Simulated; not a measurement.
**CH₃OSSb: one molecule under many settings**

How do the results and run time of CH₃OSSb respond when the settings are drawn wide?

Method: the settings change from run to run; program: unnamed code, Gaussian basis.

### 1 The geometry

An earlier PBE0-D4 in a triple-zeta def2 set relaxation fixed the geometry. Sb takes a core potential in def2 sets; no spin-orbit term is included.

7 atoms, charge 0, spin multiplicity 1.

Atoms are counted from 1 here; the program's logs count them from 0.

Bond lengths: O1–C2 1.192 Å, C2–S3 1.787 Å, C2–Sb4 2.222 Å, S3–H5 1.341 Å, Sb4–H6 1.711 Å, Sb4–H7 1.704 Å. Angles: O1–C2–S3 120.3°, O1–C2–Sb4 119.8°, S3–C2–Sb4 119.7°, C2–S3–H5 96.1°, C2–Sb4–H6 94.1°, C2–Sb4–H7 90.3°, H6–Sb4–H7 91.4°.

### 2 r2SCAN50/def2-TZVPP

Options: charge -1, multiplicity 2, density fitting with def2-universal-jkfit, D3(BJ) dispersion, the search for lower states set to light.

Input file in.yaml:

```yaml
crystal:
  periodic: [false, false, false]
  atoms:
    - {symbol: O, position_ang: [-0.037255, -2.094248, 0.125405]}
    - {symbol: C, position_ang: [0.191774, -0.934278, 0.277616]}
    - {symbol: S, position_ang: [1.805117, -0.397740, 0.827119]}
    - {symbol: Sb, position_ang: [-1.436695, 0.555401, 0.018907]}
    - {symbol: H, position_ang: [1.550565, 0.916908, 0.751796]}
    - {symbol: H, position_ang: [-0.377842, 1.816670, -0.444373]}
    - {symbol: H, position_ang: [-1.634266, 0.069188, -1.602270]}
basis:
  gaussian: {orbitals: def2-TZVPP, fitting: {mean_field: def2-universal-jkfit}}
total_charge: -1
magnetization: {spin_polarized: true, initial_magnetization: 1}
hamiltonian: {xc: {name: r2SCAN50}, dispersion: d3bj}
scf: {lower_state_search: light}
```

Launch:

```sh
dft run in.yaml --threads 2 --pin off --events-out ev --progress --plain --max-ram 4352MiB
```

The log of the run:

```text
Warning: the engine holds no damping parameters fitted to this dispersion correction and functional, so the run takes those fitted to r2scan50 beside the three-body term, which d3bj leaves out (hamiltonian.dispersion, under Limitations)
Functional definition: r2SCAN50
  name "r2SCAN50"
  cite "Bursch, Neugebauer, Ehlert & Grimme, J. Chem. Phys. 156, 134105 (2022) doi:10.1063/5.0086040"
  cite "Furness, Kaplan, Ning, Perdew & Sun, J. Phys. Chem. Lett. 11, 8208 (2020) doi:10.1021/acs.jpclett.0c02405"
  cite "Furness, Kaplan, Ning, Perdew & Sun, J. Phys. Chem. Lett. 11, 9248 (2020) doi:10.1021/acs.jpclett.0c03077"
  parent r2scan
  parameter a = 0.5
  parameter k0 = 0.174
  parameter k1 = 0.065
  parameter a1 = 4.9479
  exchange = (1 - a)*r2scan_x(k0 = k0, k1 = k1, a1 = a1) + a*exact_x
  correlation = r2scan_c
552 factors; integrals over basis functions are off by at most 1.3e0 eV
mean field evaluation 1: about -20502.5744 eV, gradient 1.7e1 eV
mean field evaluation 2: about -20501.8424 eV, gradient 2.5e1 eV
mean field evaluation 4: about -20503.9943 eV, gradient 1.5e0 eV
mean field evaluation 8: about -20504.0111 eV, gradient 1.6e-1 eV
mean field evaluation 16: about -20504.0129 eV, gradient 7.9e-3 eV
mean field evaluation 32: about -20503.4957 eV, gradient 4.3e0 eV
mean field -20504.01291936 eV, -753.5085766673 hartree, gradient 2.9e-5 eV, S^2 0.779523; 4 other end points of the search recorded, 0 dependent functions left out
reference -20504.01292808 eV, -753.5085769879 hartree; 29, 28 occupied and 167, 168 virtual orbitals, 552 factors
Total energy: -20504.08497137 eV, -753.5112245298 hartree
```

Run time: 17 s. Hardware: 2 threads of Arm Neoverse V2, shared host; peak memory 0.46 GiB.

⟨S²⟩ 0.780.

### 3 wB97X-V/def2-TZVPD

Set apart from the defaults: coordinates scaled by 1.05, relativity set to none, the search for lower states set to off.

Input file in.yaml:

```yaml
crystal:
  periodic: [false, false, false]
  atoms:
    - {symbol: O, position_ang: [-0.039118, -2.198960, 0.131675]}
    - {symbol: C, position_ang: [0.201363, -0.980992, 0.291497]}
    - {symbol: S, position_ang: [1.895373, -0.417627, 0.868475]}
    - {symbol: Sb, position_ang: [-1.508529, 0.583171, 0.019852]}
    - {symbol: H, position_ang: [1.628093, 0.962753, 0.789386]}
    - {symbol: H, position_ang: [-0.396734, 1.907504, -0.466592]}
    - {symbol: H, position_ang: [-1.715979, 0.072647, -1.682384]}
basis:
  gaussian: {orbitals: def2-TZVPD}
hamiltonian: {xc: {name: wB97X-V}, pseudopotentials: {relativity: none}}
scf: {lower_state_search: off}
output: {forces: true}
```

The command is unchanged.

The log of the run (excerpt; [...] marks lines left out):

```text
Functional definition: wB97X-V
  name "wB97X-V"
  cite "Mardirossian & Head-Gordon, Phys. Chem. Chem. Phys. 16, 9904 (2014) doi:10.1039/C3CP54374A"
  cite "Becke, J. Chem. Phys. 107, 8554 (1997) doi:10.1063/1.475007"
  cite "Vydrov & Van Voorhis, J. Chem. Phys. 133, 244103 (2010) doi:10.1063/1.3521275"
[...]
      + integral(e_c_pw_opposite_spin*poly(b97_u_opposite, cos0, cos1)) + vv10(b, c)
[...]
1277 factors; their error is unknown
372 factors; integrals over basis functions are off by at most 3.7e-5 eV
[...]
mean field -20503.18058595 eV, -753.4779889786 hartree, gradient 6.5e-6 eV, S^2 0.000000; 0 other end points of the search recorded, 0 dependent functions left out
[...]
reference -20503.18058305 eV, -753.4779888721 hartree; 28, 28 occupied and 178, 178 virtual orbitals, 1277 factors
Total energy: -20503.18058305 eV, -753.4779888721 hartree
Atom 0 at    -0.039118    -2.198960     0.131675 Å, force     1.029374     4.527448     0.631263 eV/Å
Atom 1 at     0.201363    -0.980992     0.291497 Å, force    -0.527922    -2.986471    -0.279662 eV/Å
Atom 2 at     1.895373    -0.417627     0.868475 Å, force    -1.661799     0.935863    -0.570373 eV/Å
Atom 3 at    -1.508529     0.583171     0.019852 Å, force     1.465658    -0.362085    -1.277099 eV/Å
Atom 4 at     1.628093     0.962753     0.789386 Å, force     0.231032    -1.579149     0.062880 eV/Å
Atom 5 at    -0.396734     1.907504    -0.466592 Å, force    -0.680192    -0.872588     0.316394 eV/Å
Atom 6 at    -1.715979     0.072647    -1.682384 Å, force     0.143849     0.336983     1.116597 eV/Å
Dipole moment:    -0.233922     0.676982     0.044859 e Å
Checks for a lower state left out: stability, starts, cluster_reference, orbital_swaps, neighbouring_geometries, increment
```

Wall time 11 s (2 threads of Arm Neoverse V2, shared host); peak memory 0.63 GiB.

Largest force 4.686 eV/Å, dipole 3.45 D.

### 4 wB97M-V/def2-mTZVPP

Set apart from the defaults: the search for lower states set to off.

Input file in.yaml:

```yaml
crystal:
  periodic: [false, false, false]
  atoms:
    - {symbol: O, position_ang: [-0.037255, -2.094248, 0.125405]}
    - {symbol: C, position_ang: [0.191774, -0.934278, 0.277616]}
    - {symbol: S, position_ang: [1.805117, -0.397740, 0.827119]}
    - {symbol: Sb, position_ang: [-1.436695, 0.555401, 0.018907]}
    - {symbol: H, position_ang: [1.550565, 0.916908, 0.751796]}
    - {symbol: H, position_ang: [-0.377842, 1.816670, -0.444373]}
    - {symbol: H, position_ang: [-1.634266, 0.069188, -1.602270]}
basis:
  gaussian: {orbitals: def2-mTZVPP}
hamiltonian: {xc: {name: wB97M-V}}
scf: {lower_state_search: off}
```

Launched as before.

The log of the run (excerpt; [...] marks lines left out):

```text
Functional definition: wB97M-V
  name "wB97M-V"
  cite "Mardirossian & Head-Gordon, J. Chem. Phys. 144, 214110 (2016) doi:10.1063/1.4952647"
  cite "Becke, J. Chem. Phys. 107, 8554 (1997) doi:10.1063/1.475007"
  cite "Vydrov & Van Voorhis, J. Chem. Phys. 133, 244103 (2010) doi:10.1063/1.3521275"
  # Of w^i u^j: cxij and so on, Table III.
[...]
  gx(w, u) = 1 - cx + cx01*u + cx10*w
  gss(w, u) = css00 + css04*u^4 + css10*w + css20*w^2 + css43*w^4*u^3
  gos(w, u) = cos00 + cos10*w + (cos20 + cos21*u)*w^2 + (cos60 + cos61*u)*w^6
[...]
      + integral(e_c_pw_mod_opposite_spin*gos(b97_w_opposite, b97_u_opposite)) + vv10(b, c)
[...]
1142 factors; their error is unknown
290 factors; integrals over basis functions are off by at most 1.0e-5 eV
[...]
mean field -20503.69527747 eV, -753.4969035432 hartree, gradient 2.2e-6 eV, S^2 0.000000; 0 other end points of the search recorded, 0 dependent functions left out
reference -20503.69532564 eV, -753.4969053135 hartree; 28, 28 occupied and 93, 93 virtual orbitals, 1142 factors
Total energy: -20503.69532564 eV, -753.4969053135 hartree
Checks for a lower state left out: stability, starts, cluster_reference, orbital_swaps, neighbouring_geometries, increment
```

Wall time 4.6 s (2 threads of Arm Neoverse V2, shared host); peak memory 0.26 GiB.

### 5 PBE-QIDH/def2-mTZVPP

Options: relativity set to scalar, the search for lower states set to light.

in.yaml, as its differences from that of step 4:

```diff
@@ -12,3 +12,4 @@
   gaussian: {orbitals: def2-mTZVPP}
-hamiltonian: {xc: {name: wB97M-V}}
-scf: {lower_state_search: off}
+hamiltonian: {xc: {name: PBE-QIDH}, pseudopotentials: {relativity: scalar}}
+scf: {lower_state_search: light}
+output: {forces: true}
```

Launched as before.

The log of the run (excerpt; [...] marks lines left out):

```text
Functional definition: PBE-QIDH
  name "PBE-QIDH"
  cite "Brémond, Sancho-García, Pérez-Jiménez & Adamo, J. Chem. Phys. 141, 031101 (2014) doi:10.1063/1.4890314"
  cite "Perdew, Burke & Ernzerhof, Phys. Rev. Lett. 77, 3865 (1996) doi:10.1103/PhysRevLett.77.3865"
[...]
1187 factors; integrals over basis functions are off by at most 1.2e-3 eV
[...]
mean field -20509.44812727 eV, -753.7083168741 hartree, gradient 6.6e-6 eV, S^2 0.000000; 0 other end points of the search recorded, 0 dependent functions left out
11 core orbitals not correlated: weight in the atoms' cores, before any rotation towards them, 1.000 or more for the frozen orbitals, at most 0.000 for the correlated occupied ones
reference -20509.44813946 eV, -753.7083173220 hartree; 17, 17 occupied and 93, 93 virtual orbitals, 1187 factors
second order -20.27858756 eV of doubles, -0.00000000 eV of singles
[...]
Total energy: -20516.20766865 eV, -753.9567254379 hartree
Relativity: scalar
Atom 0 at    -0.037255    -2.094248     0.125405 Å, force    -0.001046    -0.156966    -0.018430 eV/Å
Atom 1 at     0.191774    -0.934278     0.277616 Å, force    -0.228343     0.238974    -0.025002 eV/Å
Atom 2 at     1.805117    -0.397740     0.827119 Å, force     0.083720     0.179195     0.024670 eV/Å
Atom 3 at    -1.436695     0.555401     0.018907 Å, force     0.218949    -0.005690    -0.276782 eV/Å
Atom 4 at     1.550565     0.916908     0.751796 Å, force     0.049764    -0.155119     0.014208 eV/Å
Atom 5 at    -0.377842     1.816670    -0.444373 Å, force    -0.136303    -0.162450     0.068667 eV/Å
Atom 6 at    -1.634266     0.069188    -1.602270 Å, force     0.013258     0.062057     0.212670 eV/Å
Dipole moment:    -0.117502     0.593793     0.001719 e Å
```

Wall time 7.5 s (2 threads of Arm Neoverse V2, shared host); peak memory 0.33 GiB.

Largest force 0.353 eV/Å, dipole 2.91 D.

### 6 wB97M-V/def2-mTZVP

Options: atoms shaken by 0.03 Å.

Input file in.yaml:

```yaml
crystal:
  periodic: [false, false, false]
  atoms:
    - {symbol: O, position_ang: [-0.065812, -2.097077, 0.142756]}
    - {symbol: C, position_ang: [0.191961, -0.949452, 0.314412]}
    - {symbol: S, position_ang: [1.742057, -0.400668, 0.870057]}
    - {symbol: Sb, position_ang: [-1.491311, 0.575095, -0.040540]}
    - {symbol: H, position_ang: [1.534165, 0.973109, 0.749839]}
    - {symbol: H, position_ang: [-0.367287, 1.837749, -0.444175]}
    - {symbol: H, position_ang: [-1.676409, 0.079572, -1.616643]}
basis:
  gaussian: {orbitals: def2-mTZVP}
hamiltonian: {xc: {name: wB97M-V}}
output: {forces: true}
```

The command is unchanged.

The log of the run (excerpt; [...] marks lines left out):

```text
Functional definition: wB97M-V
  name "wB97M-V"
  cite "Mardirossian & Head-Gordon, J. Chem. Phys. 144, 214110 (2016) doi:10.1063/1.4952647"
  cite "Becke, J. Chem. Phys. 107, 8554 (1997) doi:10.1063/1.475007"
  cite "Vydrov & Van Voorhis, J. Chem. Phys. 133, 244103 (2010) doi:10.1063/1.3521275"
  # Of w^i u^j: cxij and so on, Table III.
[...]
  gx(w, u) = 1 - cx + cx01*u + cx10*w
  gss(w, u) = css00 + css04*u^4 + css10*w + css20*w^2 + css43*w^4*u^3
  gos(w, u) = cos00 + cos10*w + (cos20 + cos21*u)*w^2 + (cos60 + cos61*u)*w^6
[...]
      + integral(e_c_pw_mod_opposite_spin*gos(b97_w_opposite, b97_u_opposite)) + vv10(b, c)
1102 factors; integrals over basis functions are off by at most 8.3e-4 eV
297 factors; integrals over basis functions are off by at most 1.3e-5 eV
[...]
mean field -20503.31565725 eV, -753.4829527573 hartree, gradient 5.5e-5 eV, S^2 0.000000; 0 other end points of the search recorded, 0 dependent functions left out
[...]
reference -20503.31570491 eV, -753.4829545089 hartree; 28, 28 occupied and 82, 82 virtual orbitals, 1102 factors
Total energy: -20503.31570491 eV, -753.4829545089 hartree
Atom 0 at    -0.065812    -2.097077     0.142756 Å, force     0.110339    -0.899588     0.046115 eV/Å
Atom 1 at     0.191961    -0.949452     0.314412 Å, force    -1.820243     1.205092    -0.665802 eV/Å
Atom 2 at     1.742057    -0.400668     0.870057 Å, force     1.218074     1.182802     0.394577 eV/Å
Atom 3 at    -1.491311     0.575095    -0.040540 Å, force     0.751873     0.073745     0.803998 eV/Å
Atom 4 at     1.534165     0.973109     0.749839 Å, force    -0.013603    -1.132978     0.064961 eV/Å
Atom 5 at    -0.367287     1.837749    -0.444175 Å, force    -0.304232    -0.266389    -0.024651 eV/Å
Atom 6 at    -1.676409     0.079572    -1.616643 Å, force     0.057792    -0.162684    -0.619198 eV/Å
Dipole moment:    -0.090265     0.593582     0.021433 e Å
```

Wall time 9.5 s (2 threads of Arm Neoverse V2, shared host); peak memory 0.33 GiB.

Largest force 2.282 eV/Å, dipole 2.89 D.

### 7 PBE0-DH/def2-mTZVPP

Options: high accuracy.

Input file in.yaml:

```yaml
crystal:
  periodic: [false, false, false]
  atoms:
    - {symbol: O, position_ang: [-0.037255, -2.094248, 0.125405]}
    - {symbol: C, position_ang: [0.191774, -0.934278, 0.277616]}
    - {symbol: S, position_ang: [1.805117, -0.397740, 0.827119]}
    - {symbol: Sb, position_ang: [-1.436695, 0.555401, 0.018907]}
    - {symbol: H, position_ang: [1.550565, 0.916908, 0.751796]}
    - {symbol: H, position_ang: [-0.377842, 1.816670, -0.444373]}
    - {symbol: H, position_ang: [-1.634266, 0.069188, -1.602270]}
basis:
  gaussian: {orbitals: def2-mTZVPP}
hamiltonian: {xc: {name: PBE0-DH}}
accuracy: high
```

Launched as before.

The log of the run (excerpt; [...] marks lines left out):

```text
Functional definition: PBE0-DH
  name "PBE0-DH"
  cite "Brémond & Adamo, J. Chem. Phys. 135, 024106 (2011) doi:10.1063/1.3604569"
  cite "Perdew, Burke & Ernzerhof, Phys. Rev. Lett. 77, 3865 (1996) doi:10.1103/PhysRevLett.77.3865"
[...]
2547 factors; integrals over basis functions are off by at most 4.8e-9 eV
[...]
mean field -20492.99749477 eV, -753.1037672803 hartree, gradient 5.6e-8 eV, S^2 0.000000; 0 other end points of the search recorded, 0 dependent functions left out
11 core orbitals not correlated: weight in the atoms' cores, before any rotation towards them, 1.000 or more for the frozen orbitals, at most 0.000 for the correlated occupied ones
reference -20492.99749663 eV, -753.1037673486 hartree; 17, 17 occupied and 93, 93 virtual orbitals, 2547 factors
second order -22.40130813 eV of doubles, -0.00000000 eV of singles
Total energy: -20495.79766015 eV, -753.2066714598 hartree
```

It took 8.5 s on 2 threads of Arm Neoverse V2, shared host; peak memory 0.51 GiB.

### 8 B97M-V/def2-SVP

This run has charge +1, multiplicity 2, coordinates scaled by 1.12, finite nuclei, the search for lower states set to light.

Input file in.yaml:

```yaml
crystal:
  periodic: [false, false, false]
  atoms:
    - {symbol: O, position_ang: [-0.041726, -2.345558, 0.140453]}
    - {symbol: C, position_ang: [0.214787, -1.046392, 0.310930]}
    - {symbol: S, position_ang: [2.021732, -0.445469, 0.926373]}
    - {symbol: Sb, position_ang: [-1.609098, 0.622049, 0.021175]}
    - {symbol: H, position_ang: [1.736633, 1.026937, 0.842012]}
    - {symbol: H, position_ang: [-0.423183, 2.034671, -0.497698]}
    - {symbol: H, position_ang: [-1.830378, 0.077490, -1.794543]}
basis:
  gaussian: {orbitals: def2-SVP, nuclear_model: gaussian}
total_charge: 1
magnetization: {spin_polarized: true, initial_magnetization: 1}
hamiltonian: {xc: {name: B97M-V}}
scf: {lower_state_search: light}
```

The command is unchanged.

The log of the run (excerpt; [...] marks lines left out):

```text
Functional definition: B97M-V
  name "B97M-V"
  cite "Mardirossian & Head-Gordon, J. Chem. Phys. 142, 074111 (2015) doi:10.1063/1.4907719"
  cite "Becke, J. Chem. Phys. 107, 8554 (1997) doi:10.1063/1.475007"
  cite "Vydrov & Van Voorhis, J. Chem. Phys. 133, 244103 (2010) doi:10.1063/1.3521275"
  # Of w^i u^j: cxij and so on, Table III.
[...]
  gx(w, u) = cx00 + cx01*u + cx02*u^2 + (cx10 + cx11*u)*w
  gss(w, u) = css00 + css02*u^2 + css10*w + (css32*w^3 + css42*w^4)*u^2
  gos(w, u) = cos00 + cos01*u + cos03*u^3 + cos10*w + cos32*w^3*u^2
[...]
      + integral(e_c_pw_mod_opposite_spin*gos(b97_w_opposite, b97_u_opposite)) + vv10(b, c)
996 factors; their error is unknown
[...]
mean field -20484.91804330 eV, -752.8068529153 hartree, gradient 2.0e-5 eV, S^2 0.761868; 4 other end points of the search recorded, 0 dependent functions left out
reference -20484.91808885 eV, -752.8068545889 hartree; 28, 27 occupied and 59, 60 virtual orbitals, 996 factors
Total energy: -20484.91808885 eV, -752.8068545889 hartree
```

Wall time 15 s (2 threads of Arm Neoverse V2, shared host); peak memory 0.33 GiB.

⟨S²⟩ 0.762.

### 9 B2GP-PLYP/def2-TZVPP

This run has finite nuclei.

Input file in.yaml:

```yaml
crystal:
  periodic: [false, false, false]
  atoms:
    - {symbol: O, position_ang: [-0.037255, -2.094248, 0.125405]}
    - {symbol: C, position_ang: [0.191774, -0.934278, 0.277616]}
    - {symbol: S, position_ang: [1.805117, -0.397740, 0.827119]}
    - {symbol: Sb, position_ang: [-1.436695, 0.555401, 0.018907]}
    - {symbol: H, position_ang: [1.550565, 0.916908, 0.751796]}
    - {symbol: H, position_ang: [-0.377842, 1.816670, -0.444373]}
    - {symbol: H, position_ang: [-1.634266, 0.069188, -1.602270]}
basis:
  gaussian: {orbitals: def2-TZVPP, nuclear_model: gaussian}
hamiltonian: {xc: {name: B2GP-PLYP}}
```

The command is unchanged.

The log of the run (excerpt; [...] marks lines left out):

```text
Functional definition: B2GP-PLYP
  name "B2GP-PLYP"
  cite "Karton, Tarnopolsky, Lamère, Schatz & Martin, J. Phys. Chem. A 112, 12868 (2008) doi:10.1021/jp801805p"
  cite "Becke, Phys. Rev. A 38, 3098 (1988) doi:10.1103/PhysRevA.38.3098"
  cite "Lee, Yang & Parr, Phys. Rev. B 37, 785 (1988) doi:10.1103/PhysRevB.37.785"
[...]
1331 factors; integrals over basis functions are off by at most 1.1e-3 eV
[...]
mean field -20481.71683966 eV, -752.6892108511 hartree, gradient 3.6e-6 eV, S^2 0.000000; 0 other end points of the search recorded, 0 dependent functions left out
11 core orbitals not correlated: weight in the atoms' cores, before any rotation towards them, 1.000 or more for the frozen orbitals, at most 0.000 for the correlated occupied ones
reference -20481.71695791 eV, -752.6892151967 hartree; 17, 17 occupied and 168, 168 virtual orbitals, 1331 factors
second order -28.91263424 eV of doubles, -0.00000000 eV of singles
Total energy: -20492.12550623 eV, -753.0717222926 hartree
```

Wall time 6 s (2 threads of Arm Neoverse V2, shared host); peak memory 0.47 GiB.

### 10 The runs in one table

```tsv
level	charge	multiplicity	geometry	functions	energy (eV)	time
r2SCAN50/def2-TZVPP	-1	2	relaxed	196	-20504.085	17 s
wB97X-V/def2-TZVPD	0	1	scaled	206	-20503.181	11 s
wB97M-V/def2-mTZVPP	0	1	relaxed	121	-20503.695	4.6 s
PBE-QIDH/def2-mTZVPP	0	1	relaxed	121	-20516.208	7.5 s
wB97M-V/def2-mTZVP	0	1	shaken	110	-20503.316	9.5 s
PBE0-DH/def2-mTZVPP	0	1	relaxed	121	-20495.798	8.5 s
B97M-V/def2-SVP	1	2	scaled	87	-20484.918	15 s
B2GP-PLYP/def2-TZVPP	0	1	relaxed	196	-20492.126	6 s
```

### 11 Summary of results

| quantity | value |
| --- | --- |
| runs | 8 |
| quickest | wB97M-V/def2-mTZVPP, 4.6 s |
| slowest | r2SCAN50/def2-TZVPP, 17 s |
| spread of total energies, same state and geometry | 24.1 eV |

In words: r2SCAN50/def2-TZVPP took 4 times as long as wB97M-V/def2-mTZVPP. The jobs differ in tasks and options as well as level. The totals spread over 24 eV; they can't be compared across methods or bases. Some of these runs are scalar-relativistic and others not, which shifts the totals of all-electron atoms past neon by eV; core potentials, where a basis has them, take the core out of the total altogether. At the PBE0-D4/def2-TZVP geometry and in the same state, runs without warnings or point charges leave forces up to 0.35 eV/Å (PBE-QIDH/def2-mTZVPP), against 4.7 eV/Å where the atoms were moved.
